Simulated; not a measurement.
# NiI: a trial structure relaxed

Where does NiI go from the start given, structure listed in a database for this formula (P6_3mc, No. 186)?

Method: DFT PBE, scalar-relativistic, plane waves, PAW.

## 1. The starting structure

The structure is hexagonal, space group P6_3mc (No. 186). The conventional cell has a = 4.056 Å, b = 4.056 Å, c = 6.872 Å, α = 90.00°, β = 90.00°, γ = 120.00°. Ni (site symmetry 3m) has 4 I at 2.51 to 2.52 Å as nearest neighbours. I (site symmetry 3m) has 4 Ni at 2.51 to 2.52 Å as nearest neighbours.

Structure file:

```
CELL_PARAMETERS angstrom
4.05554 0.00000 0.00000
-2.02777 3.51220 0.00000
0.00000 0.00000 6.87249
ATOMIC_POSITIONS crystal
Ni 0.33333 0.66667 0.36982
Ni 0.66667 0.33333 0.86982
I 0.33333 0.66667 0.00519
I 0.66667 0.33333 0.50519
```

## 2. Probe: one point at the start

Input file input.yaml:

```yaml
crystal:
  lattice:
    - [4.0555384616, 0.0, 0.0]
    - [-2.0277692308, 3.5121993338, 0.0]
    - [0.0, 0.0, 6.872492]
  atoms:
    - { symbol: Ni, position: [0.33333333, 0.66666667, 0.369815], spin: 2.0 }
    - { symbol: Ni, position: [0.66666667, 0.33333333, 0.869815], spin: 2.0 }
    - { symbol: I, position: [0.33333333, 0.66666667, 0.005187] }
    - { symbol: I, position: [0.66666667, 0.33333333, 0.505187] }
basis:
  ecutwfc: 420
kpoints:
  mp_grid: { grid: [6, 6, 4] }
hamiltonian:
  xc: pbe
scf:
  occupations: { method: gaussian, width: 0.1 }
  lower_state_search: "off"
output:
  forces: true
  stress: true
  eigenvalues: true
  populations: true
magnetization:
  spin_polarized: true
```

The run is started by

```sh
$ dft run input.yaml --threads 1 --pin off --max-ram 2560MiB --backend cpu --events-out ev --progress --plain --runs-dir out
```

What it wrote, shortened:

```text
[...]
SCF converged after 31 iterations
Magnetization: -0.0000 μB (35.0000 up, 35.0000 down)
Absolute magnetization: 0.0000 μB (∫|ρ↑−ρ↓|, with the PAW one-centre terms)
Spin contamination: 0.0000 ħ² per cell (⟨S²⟩ above its minimum at these occupations)
Per-site moments (μB) at R_I (Å): [(-1.6249073316690016e-5, 1.0336849928526002), (-1.624907331659657e-5, 1.0336849928526), (-1.4289382876662821e-6, 1.0336849928526002), (-1.4289382872101659e-6, 1.0336849928526)]
Free energy (F): -26704.686514 eV
[...]
E sigma→0 (E₀):  -26704.674866 eV
Entropy (-TS):   -0.023297 eV (-5.824 meV/atom)
Fermi energy:    9.995414 eV
[...]
--- Forces (eV/Å), atoms counted from 1 ---
  atom   1  Ni     0.00000000     0.00000000     0.02530698
  atom   2  Ni     0.00000000    -0.00000000     0.02530698
  atom   3  I     -0.00000000    -0.00000000    -0.02530450
  atom   4  I     -0.00000000     0.00000000    -0.02530450
[...]
--- Stress (GPa, compression-positive) ---
        0.430809       0.000000       0.000000
        0.000000       0.430809       0.000000
        0.000000       0.000000       0.266640
  P = ⅓ Tr σ = 0.3761 GPa (3.761 kbar)
--- Band table (eV; the first three rows and the last of 42) ---
[...]
--- Löwdin populations: 4 sites ---
  site symbol       q [e]    m [muB]
     0     Ni     17.6288    -0.0000
     1     Ni     17.6288    -0.0000
     2      I     17.0268    -0.0000
     3      I     17.0268    -0.0000
  spilling = 0.009840 (of n_electrons = 70.000000)
```

It took 23 s on 1 thread of Intel Xeon 6975P-C (Granite Rapids), shared host; peak memory 0.46 GiB.

Per atom:

```
atom  Löwdin electrons
 Ni1             17.63
 Ni2             17.63
  I3             17.03
  I4             17.03
```

The Löwdin counts miss 0.69 of the 70 electrons, which the atomic orbitals do not span, so they are no charges.

Read-out: pressure 0.4 GPa, largest force 0.03 eV/Å, gap on this mesh none (metal). By this gap the next run takes a mesh of 12×12×8.

## 3. Relaxing cell and atoms

Input file input.yaml:

```yaml
crystal:
  lattice:
    - [4.0555384616, 0.0, 0.0]
    - [-2.0277692308, 3.5121993338, 0.0]
    - [0.0, 0.0, 6.872492]
  atoms:
    - { symbol: Ni, position: [0.33333333, 0.66666667, 0.369815] }
    - { symbol: Ni, position: [0.66666667, 0.33333333, 0.869815] }
    - { symbol: I, position: [0.33333333, 0.66666667, 0.005187] }
    - { symbol: I, position: [0.66666667, 0.33333333, 0.505187] }
basis:
  ecutwfc: 420
kpoints:
  mp_grid: { grid: [12, 12, 8] }
hamiltonian:
  xc: pbe
scf:
  occupations: { method: gaussian, width: 0.1 }
output:
  forces: true
  stress: true
  eigenvalues: true
relax:
  adjacent_minimum: "off"
  f_tol: 0.01
  max_steps: 80
  cell: { stress_tol: 0.05 }
```

The run is started by

```sh
$ dft run input.yaml --threads 1 --pin off --max-ram 2560MiB --backend cpu --events-out ev --progress --plain --runs-dir out
```

What it wrote, shortened:

```text
Warning: RAYON_NUM_THREADS=1 ignored (pool sized by the plan → 1); use --threads N
[...]
Pseudopotentials: kind: paw
Pseudopotential: Ni, paw, valence charge 18, recommended cutoff 420 eV (normal), Ni.paw
Pseudopotential: I, paw, valence charge 17, recommended cutoff 420 eV (normal), I.paw
Functional definition: PBE
[...]
Crystal: 4 atoms, lattice volume = 97.891 Å³
Basis set: ecut = 420 eV, 1919 PW (Γ), exchange–correlation on 60×60×96 points (8 copies of the dense FFT grid, shifted against one another)
Bands: 42, of which v1, the nominal top of the filled ones, is band 35 counted from 1 (34 counted from 0)
Symmetry: 12 space group operations
Space group: P63mc (ITA 186), of the structure as read, at distance tolerance 4.6e-5 Å
k-points: 95 of 1152 (time reversal used)
[...]
       -0.002847      -0.000000       0.000000
       -0.000000      -0.002847       0.000000
        0.000000       0.000000       0.004158
  P = ⅓ Tr σ = -0.0005 GPa (-0.005 kbar)
--- Band table (eV; the first three rows and the last of 95) ---
[...]
--- Relaxed structure (3 steps of the walk, 3 accepted, 1 SCFs on fresh bases) ---
  F+E_penalty+E_count = -26704.68352958 eV   max|allowed force component| = 1.962e-3 eV/Å   (the final SCF, on the basis selected at the relaxed cell)
  cell:  # Å, volume = 98.6227 Å³
    - [4.0647932399926345, 0.0, -1.2004554526192761e-34]
    - [-2.0323966199963173, 3.520214206964878, -1.3567132959582957e-34]
    - [-2.0342848607069567e-34, -3.8292420907425073e-34, 6.89237918528734]
  atoms:
    - { symbol: Ni, position: [0.33333333333333337, 0.6666666666666667, 0.36988298407813724] }
    - { symbol: Ni, position: [0.6666666666666667, 0.33333333333333337, 0.8698829840781374] }
    - { symbol: I, position: [0.33333333333333337, 0.6666666666666667, 0.0051190159218628] }
    - { symbol: I, position: [0.6666666666666667, 0.33333333333333337, 0.5051190159218629] }
```

Run time: 72 s. Hardware: 1 thread of Intel Xeon 6975P-C (Granite Rapids), shared host; peak memory 0.62 GiB.

Relaxation path:

```csv
step,energy from step 1 (eV/cell),largest force component (eV/Å),pressure (GPa),volume (Å³)
1,0.0000,0.0080,0.41,97.89
2,-0.0008,0.0049,0.04,98.54
3,-0.0008,0.0020,0.00,98.62
4,-0.0010,0.0020,0.00,98.62
```

Step 1 is the start. Step 4 repeats the geometry before it on a plane-wave basis chosen anew for that cell, so its energy need not be comparable with the rows above.

|  | before | after | change |
| --- | --- | --- | --- |
| a (Å) | 4.056 | 4.065 | +0.2 % |
| b (Å) | 4.056 | 4.065 | +0.2 % |
| c (Å) | 6.872 | 6.892 | +0.3 % |
| volume (Å³/atom) | 24.47 | 24.66 | +0.7 % |
| shortest distance (Å) | 2.506 | 2.514 | +0.3 % |
| space group (0.01 Å) | P6_3mc | P6_3mc | same |

The run keeps the 12 symmetry operations of the start, so it could not have lowered the symmetry.

## 4. Results

Formation energies count from the elements, computed with the same settings in runs not shown here.

```
                          quantity                                                                       value
                              cell  a = 4.065 Å, b = 4.065 Å, c = 6.892 Å, α = 90.00°, β = 90.00°, γ = 120.00°
                       space group                                                            P6_3mc (No. 186)
                            volume                                                               24.66 Å³/atom
                   gap on the mesh                                                                none (metal)
formation energy from the elements                                                              +0.147 eV/atom
```

The space group stayed P6_3mc, and from the first guess the volume went from 24.47 to 24.66 Å³/atom. The formation energy of +0.15 eV/atom is positive, so the elements lie lower than this structure; another structure of the compound can lie lower. Spin-orbit coupling is left out for I. A spin-polarised run here lost its starting moments, which speaks against magnetism, though one start doesn't rule it out.
